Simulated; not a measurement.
# GeH₃ (quartet): one geometry, many settings

Aim: run GeH₃ (quartet) at one geometry under a spread of methods and options, and see what each costs and gives.

Method: the settings change from run to run; program: unnamed code, Gaussian basis.

26 further runs of the same task are left out: 1 for a mislabelled method, 2 for a known fault of the program, 6 that didn't finish, 17 set aside as unsound or not needed.

### 1 What is computed

The geometry is a PBE0/def2-TZVP stationary point (not a proven minimum) of the parent state, kept for this charge and spin. No spin-orbit coupling is included. The filled d shell of Ge may be among the frozen orbitals whatever the setting's name suggests; the logs give the count.

4 atoms, charge 0, spin multiplicity 4.

Atoms are counted from 1 here; the program's logs count them from 0.

Bond lengths: Ge1–H2 1.539 Å, Ge1–H3 1.539 Å, Ge1–H4 1.539 Å. Angles: H2–Ge1–H3 111.2°, H2–Ge1–H4 111.2°, H3–Ge1–H4 111.2°.

As a file:

```xyz
4

Ge    0.00003    0.00000   -0.01873
H     1.46501    0.01689    0.45257
H    -0.74828    1.26109    0.44840
H    -0.71915   -1.27778    0.44884
```

### 2 BCCD on ROHF/def2-SVPD

in.yaml

```yaml
crystal:
  periodic: [false, false, false]
  atoms:
    - {symbol: Ge, position_ang: [0.000034, -0.000003, -0.018730]}
    - {symbol: H, position_ang: [1.465006, 0.016889, 0.452573]}
    - {symbol: H, position_ang: [-0.748285, 1.261093, 0.448403]}
    - {symbol: H, position_ang: [-0.719150, -1.277779, 0.448837]}
basis:
  gaussian: {orbitals: def2-SVPD, point_charges: [{charge: 1.00, position_ang: [4.078, 0.755, 0.301]}]}
magnetization: {spin_polarized: false, initial_magnetization: 3}
correlation: {method: bccd, electrons: outside_noble_gas}
output: {forces: true}
```

Started as:

```sh
$ dft run in.yaml --threads 1 --pin off --events-out ev --progress --plain --max-ram 2393MiB
```

Output (excerpt; [...] marks lines left out):

```text
Functional definition: HF
  name "HF"
  cite "Fock, Z. Phys. 61, 126 (1930) doi:10.1007/BF01340294"
  parent pbe
[...]
605 factors; integrals over basis functions are off by at most 1.3e-3 eV
[...]
mean field -56506.15711833 eV, -2076.5629728495 hartree, gradient 2.1e-6 eV, S^2 3.750000; 16 other end points of the search recorded, 0 dependent functions left out
[...]
determinant -56506.15711833 eV, -2076.5629728495 hartree, with singles and doubles -56509.11177536 eV, -2076.6715544927 hartree
determinant -56505.90673265 eV, -2076.5537713457 hartree, with singles and doubles -56509.02217779 eV, -2076.6682618428 hartree
determinant -56505.83135316 eV, -2076.5510012005 hartree, with singles and doubles -56509.11702984 eV, -2076.6717475916 hartree
determinant -56505.76506738 eV, -2076.5485652430 hartree, with singles and doubles -56508.93351987 eV, -2076.6650037245 hartree
determinant -56505.72438689 eV, -2076.5470702627 hartree, with singles and doubles -56509.03495655 eV, -2076.6687314537 hartree
determinant -56505.44924042 eV, -2076.5369588165 hartree, with singles and doubles -56508.93177589 eV, -2076.6649396344 hartree
determinant -56504.39533145 eV, -2076.4982283761 hartree, with singles and doubles -56507.86512181 eV, -2076.6257408199 hartree
determinant -56503.47329839 eV, -2076.4643442861 hartree, with singles and doubles -56506.76862171 eV, -2076.5854451844 hartree
determinant -56506.15711833 eV, -2076.5629728495 hartree, with singles and doubles -56509.12276187 eV, -2076.6719582397 hartree
determinant -56505.90673265 eV, -2076.5537713457 hartree, with singles and doubles -56509.07290509 eV, -2076.6701260369 hartree
determinant -56505.83135316 eV, -2076.5510012005 hartree, with singles and doubles -56509.11924460 eV, -2076.6718289823 hartree
determinant -56505.76506738 eV, -2076.5485652430 hartree, with singles and doubles -56509.04545154 eV, -2076.6691171375 hartree
determinant -56505.72438689 eV, -2076.5470702627 hartree, with singles and doubles -56509.09646537 eV, -2076.6709918609 hartree
determinant -56505.44924042 eV, -2076.5369588165 hartree, with singles and doubles -56508.89892226 eV, -2076.6637322855 hartree
14 core orbitals not correlated: weight in the atoms' cores, before any rotation towards them, 0.999 or more for the frozen orbitals, at most 0.001 for the correlated occupied ones
reference -56506.15711833 eV, -2076.5629728495 hartree; 5, 2 occupied and 43, 46 virtual orbitals, 605 factors
second order -2.19829325 eV of doubles, -0.04057789 eV of singles
cycle   1  -2.97256988 eV  change   -6.9e-3 eV  update   1.6e-2
[...]
cycle  19  -2.96497522 eV  change   -8.4e-7 eV  update   9.6e-7
[...]
Total energy: -56509.12209354 eV, -2076.6719336790 hartree
Atom 0 at     0.000034    -0.000003    -0.018730 Å, force    -4.676451     0.671978    -1.927011 eV/Å
Atom 1 at     1.465006     0.016889     0.452573 Å, force     6.155288     0.601109     1.381260 eV/Å
Atom 2 at    -0.748285     1.261093     0.448403 Å, force     0.278962     0.512023     0.034638 eV/Å
Atom 3 at    -0.719150    -1.277779     0.448837 Å, force    -0.114386    -1.280619     0.339681 eV/Å
Dipole moment:    -1.306560    -0.247672    -0.082527 e Å
```

Run time: 23 s. Hardware: 1 thread of Intel Xeon Platinum 8488C, shared host; peak memory 0.29 GiB.

From the report: correlation -2.9650 eV; largest double amplitude 0.04.

### 3 BCCD(T) on ROHF/def2-TZVP

Edit in.yaml of step 2 so:

```diff
@@ -8,5 +8,5 @@
 basis:
-  gaussian: {orbitals: def2-SVPD, point_charges: [{charge: 1.00, position_ang: [4.078, 0.755, 0.301]}]}
+  gaussian: {orbitals: def2-TZVP}
 magnetization: {spin_polarized: false, initial_magnetization: 3}
-correlation: {method: bccd, electrons: outside_noble_gas}
-output: {forces: true}
+correlation: {method: bccd_t, electrons: outside_noble_gas}
+accuracy: high
```

Same command.

Output (excerpt; [...] marks lines left out):

```text
Functional definition: HF
  name "HF"
  cite "Fock, Z. Phys. 61, 126 (1930) doi:10.1007/BF01340294"
  parent pbe
[...]
1062 factors; integrals over basis functions are off by at most 4.6e-9 eV
[...]
mean field -56511.81234820 eV, -2076.7707987140 hartree, gradient 8.7e-8 eV, S^2 3.750000; 26 other end points of the search recorded, 0 dependent functions left out
[...]
determinant -56511.81234820 eV, -2076.7707987140 hartree, with singles and doubles -56515.14811258 eV, -2076.8933857940 hartree
determinant -56511.50508748 eV, -2076.7595070909 hartree, with singles and doubles -56515.14926560 eV, -2076.8934281667 hartree
determinant -56510.93822700 eV, -2076.7386753527 hartree, with singles and doubles -56514.39311427 eV, -2076.8656401178 hartree
determinant -56510.89663444 eV, -2076.7371468541 hartree, with singles and doubles -56514.73622007 eV, -2076.8782490235 hartree
[...]
determinant -56511.81234820 eV, -2076.7707987140 hartree, with singles and doubles -56515.13378421 eV, -2076.8928592362 hartree
determinant -56511.50508748 eV, -2076.7595070909 hartree, with singles and doubles -56515.09953324 eV, -2076.8916005363 hartree
determinant -56510.89663444 eV, -2076.7371468541 hartree, with singles and doubles -56514.68394298 eV, -2076.8763278760 hartree
[...]
14 core orbitals not correlated: weight in the atoms' cores, before any rotation towards them, 0.999 or more for the frozen orbitals, at most 0.001 for the correlated occupied ones
reference -56511.81234820 eV, -2076.7707987140 hartree; 5, 2 occupied and 47, 50 virtual orbitals, 1062 factors
second order -2.59082025 eV of doubles, -0.04686736 eV of singles
cycle   1  -3.32182117 eV  change   -3.9e-4 eV  update   1.1e-2
[...]
cycle  34  -3.31597370 eV  change  -1.2e-11 eV  update  7.7e-10
perturbative correction -0.13344716 eV, -0.0049040928 hartree
Total energy: -56515.26176906 eV, -2076.8975625927 hartree
```

Run time: 31 s. Hardware: 1 thread of Intel Xeon Platinum 8488C, shared host; peak memory 0.38 GiB.

From the report: correlation -3.4494 eV; largest double amplitude 0.08.

### 4 BCCD(T) on ROHF/6-31G*

Edit in.yaml of step 3 so:

```diff
@@ -8,5 +8,4 @@
 basis:
-  gaussian: {orbitals: def2-TZVP}
+  gaussian: {orbitals: "6-31G*"}
 magnetization: {spin_polarized: false, initial_magnetization: 3}
-correlation: {method: bccd_t, electrons: outside_noble_gas}
-accuracy: high
+correlation: {method: bccd_t, electrons: valence}
```

Same command.

Output (excerpt; [...] marks lines left out):

```text
Functional definition: HF
  name "HF"
  cite "Fock, Z. Phys. 61, 126 (1930) doi:10.1007/BF01340294"
  parent pbe
[...]
406 factors; integrals over basis functions are off by at most 3.6e-4 eV
[...]
mean field -56503.34296213 eV, -2076.4595545170 hartree, gradient 1.7e-6 eV, S^2 3.750000; 23 other end points of the search recorded, 0 dependent functions left out
[...]
determinant -56503.34296213 eV, -2076.4595545170 hartree, with singles and doubles -56510.05776254 eV, -2076.7063188804 hartree
determinant -56502.92718641 eV, -2076.4442750409 hartree, with singles and doubles -56510.00432346 eV, -2076.7043550305 hartree
determinant -56502.45984978 eV, -2076.4271007366 hartree, with singles and doubles -56509.69243258 eV, -2076.6928932521 hartree
determinant -56502.35254106 eV, -2076.4231572140 hartree, with singles and doubles -56509.18947056 eV, -2076.6744097388 hartree
[...]
determinant -56503.34296213 eV, -2076.4595545170 hartree, with singles and doubles -56510.06495863 eV, -2076.7065833319 hartree
determinant -56502.92718641 eV, -2076.4442750409 hartree, with singles and doubles -56510.00890431 eV, -2076.7045233736 hartree
determinant -56502.45984978 eV, -2076.4271007366 hartree, with singles and doubles -56509.69708450 eV, -2076.6930642071 hartree
9 core orbitals not correlated: weight in the atoms' cores, before any rotation towards them, 1.000 or more for the frozen orbitals, at most 0.000 for the correlated occupied ones
reference -56503.34296213 eV, -2076.4595545170 hartree; 10, 7 occupied and 22, 25 virtual orbitals, 406 factors
second order -6.48821382 eV of doubles, -0.04624949 eV of singles
cycle   1  -6.71001771 eV  change    1.2e-2 eV  update   1.1e-2
[...]
cycle  14  -6.70200896 eV  change    1.1e-6 eV  update   7.2e-6
perturbative correction -0.16993288 eV, -0.0062449182 hartree
Total energy: -56510.21490397 eV, -2076.7120937216 hartree
```

Wall time 8 s (1 thread of Intel Xeon Platinum 8488C, shared host).

From the report: correlation -6.8719 eV; largest double amplitude 0.06.

### 5 CCSDT(Q) on ROHF/STO-3G

Edit in.yaml of step 4 so:

```diff
@@ -8,4 +8,6 @@
 basis:
-  gaussian: {orbitals: "6-31G*"}
+  gaussian: {orbitals: STO-3G}
 magnetization: {spin_polarized: false, initial_magnetization: 3}
-correlation: {method: bccd_t, electrons: valence}
+correlation: {method: ccsdt_q, electrons: valence}
+accuracy: high
+output: {forces: true}
```

Same command.

Output (excerpt; [...] marks lines left out):

```text
Functional definition: HF
  name "HF"
  cite "Fock, Z. Phys. 61, 126 (1930) doi:10.1007/BF01340294"
  parent pbe
[...]
264 factors; integrals over basis functions are off by at most 6.5e-9 eV
[...]
mean field -55865.34420530 eV, -2053.0135326546 hartree, gradient 5.8e-9 eV, S^2 3.750000; 4 other end points of the search recorded, 0 dependent functions left out
[...]
determinant -55865.34420530 eV, -2053.0135326546 hartree, with singles and doubles -55866.48905757 eV, -2053.0556051992 hartree
determinant -55865.34419367 eV, -2053.0135322270 hartree, with singles and doubles -55866.48904596 eV, -2053.0556047728 hartree
determinant -55864.30671212 eV, -2052.9754054832 hartree, with singles and doubles -55866.46385397 eV, -2053.0546789840 hartree
determinant -55863.07861887 eV, -2052.9302738889 hartree, with singles and doubles -55866.23908099 eV, -2053.0464187293 hartree
[...]
reference -55865.34420530 eV, -2053.0135326546 hartree; 10, 7 occupied and 2, 5 virtual orbitals, 264 factors
second order -0.68742436 eV of doubles, -0.00924875 eV of singles
cycle   1  -0.94976249 eV  change   -2.5e-1 eV  update   5.1e-2
[...]
cycle 183  -1.19662399 eV  change    1.0e-9 eV  update   1.2e-9
perturbative correction -0.00299031 eV, -0.0001098918 hartree
[...]
WARN: the results are in doubt because the forces break the atoms' symmetry
Total energy: -55866.54381960 eV, -2053.0576176669 hartree
Atom 0 at     0.000034    -0.000003    -0.018730 Å, force     3.884513    -6.535894    -0.416097 eV/Å
Atom 1 at     1.465006     0.016889     0.452573 Å, force     1.767895    -0.727477    -0.667100 eV/Å
Atom 2 at    -0.748285     1.261093     0.448403 Å, force    -5.439059     9.173418     1.750628 eV/Å
Atom 3 at    -0.719150    -1.277779     0.448837 Å, force    -0.213349    -1.910048    -0.667431 eV/Å
Dipole moment:    -0.001023     0.002210    -0.158098 e Å
In doubt: the forces break the atoms' symmetry
```

It took 17 s on 1 thread of Intel Xeon Platinum 8488C, shared host; peak memory 0.44 GiB.

From the report: correlation -1.1996 eV; T1 0.045; largest double amplitude 0.37. The program marks this result as in doubt; its last lines say why.

### 6 CCSDT on UHF/6-31G

Edit in.yaml of step 5 so:

```diff
@@ -8,6 +8,5 @@
 basis:
-  gaussian: {orbitals: STO-3G}
-magnetization: {spin_polarized: false, initial_magnetization: 3}
-correlation: {method: ccsdt_q, electrons: valence}
-accuracy: high
+  gaussian: {orbitals: 6-31G}
+magnetization: {spin_polarized: true, initial_magnetization: 3}
+correlation: {method: ccsdt, electrons: valence}
 output: {forces: true}
```

Launched as before.

Output (excerpt; [...] marks lines left out):

```text
Functional definition: HF
  name "HF"
  cite "Fock, Z. Phys. 61, 126 (1930) doi:10.1007/BF01340294"
  parent pbe
[...]
604 factors; integrals over basis functions are off by at most 4.2e-8 eV
[...]
mean field -56501.76659746 eV, -2076.4016241836 hartree, gradient 1.4e-6 eV, S^2 3.753222; 26 other end points of the search recorded, 0 dependent functions left out
determinant -56501.76659746 eV, -2076.4016241836 hartree, with singles and doubles -56507.31952695 eV, -2076.6056905787 hartree
determinant -56501.35490757 eV, -2076.3864948593 hartree, with singles and doubles -56507.23180629 eV, -2076.6024669039 hartree
determinant -56501.23911994 eV, -2076.3822397425 hartree, with singles and doubles -56507.04030534 eV, -2076.5954293736 hartree
determinant -56500.65035921 eV, -2076.3606031847 hartree, with singles and doubles -56506.48125185 eV, -2076.5748845370 hartree
[...]
reference -56501.76659746 eV, -2076.4016241836 hartree; 10, 7 occupied and 16, 19 virtual orbitals, 604 factors
second order -5.40745299 eV of doubles, -0.00000000 eV of singles
cycle   1  -5.27039900 eV  change    1.4e-1 eV  update   6.2e-2
[...]
cycle  34  -5.67142055 eV  change   -5.7e-7 eV  update   4.0e-7
[...]
WARN: the results are in doubt because the forces break the atoms' symmetry
Total energy: -56507.43801801 eV, -2076.6100450446 hartree
Atom 0 at     0.000034    -0.000003    -0.018730 Å, force     2.588562     4.596872    -2.313072 eV/Å
Atom 1 at     1.465006     0.016889     0.452573 Å, force     2.083586     0.423456     0.213985 eV/Å
Atom 2 at    -0.748285     1.261093     0.448403 Å, force    -0.721798     2.000586     0.208721 eV/Å
Atom 3 at    -0.719150    -1.277779     0.448837 Å, force    -3.950351    -7.020914     1.890366 eV/Å
Dipole moment:    -0.081403    -0.144450     0.105264 e Å
In doubt: the forces break the atoms' symmetry
```

Wall time 91 s (1 thread of Intel Xeon Platinum 8488C, shared host); peak memory 0.79 GiB.

From the report: ⟨S²⟩ of the determinant 3.753 (pure quartet: 3.75); correlation -5.6714 eV; T1 0.046; largest double amplitude 0.37. The program marks this result as in doubt; its last lines say why.

### 7 The runs in one table

 † marks a result that the program doubts.

```
                                         level         correlated  functions  energy (eV)  time
BCCD on ROHF/def2-SVPD (beside a point charge)  outside noble gas         62  -56509.1221  23 s
                     BCCD(T) on ROHF/def2-TZVP  outside noble gas         66  -56515.2618  31 s
                        BCCD(T) on ROHF/6-31G*            valence         41  -56510.2149   8 s
                     CCSDT(Q) on ROHF/STO-3G †            valence         21  -55866.5438  17 s
                          CCSDT on UHF/6-31G †            valence         35  -56507.4380  91 s
```

### 8 Summary of results

| quantity | value |
| --- | --- |
| runs | 5 |
| quickest | BCCD(T) on ROHF/6-31G*, 8 s |
| slowest | CCSDT on UHF/6-31G †, 91 s |

Total energies in different bases, with other cores or another treatment of relativity can't be set against each other. CCSDT on UHF/6-31G † took 11 times as long as BCCD(T) on ROHF/6-31G*; the jobs differ in more than the method.
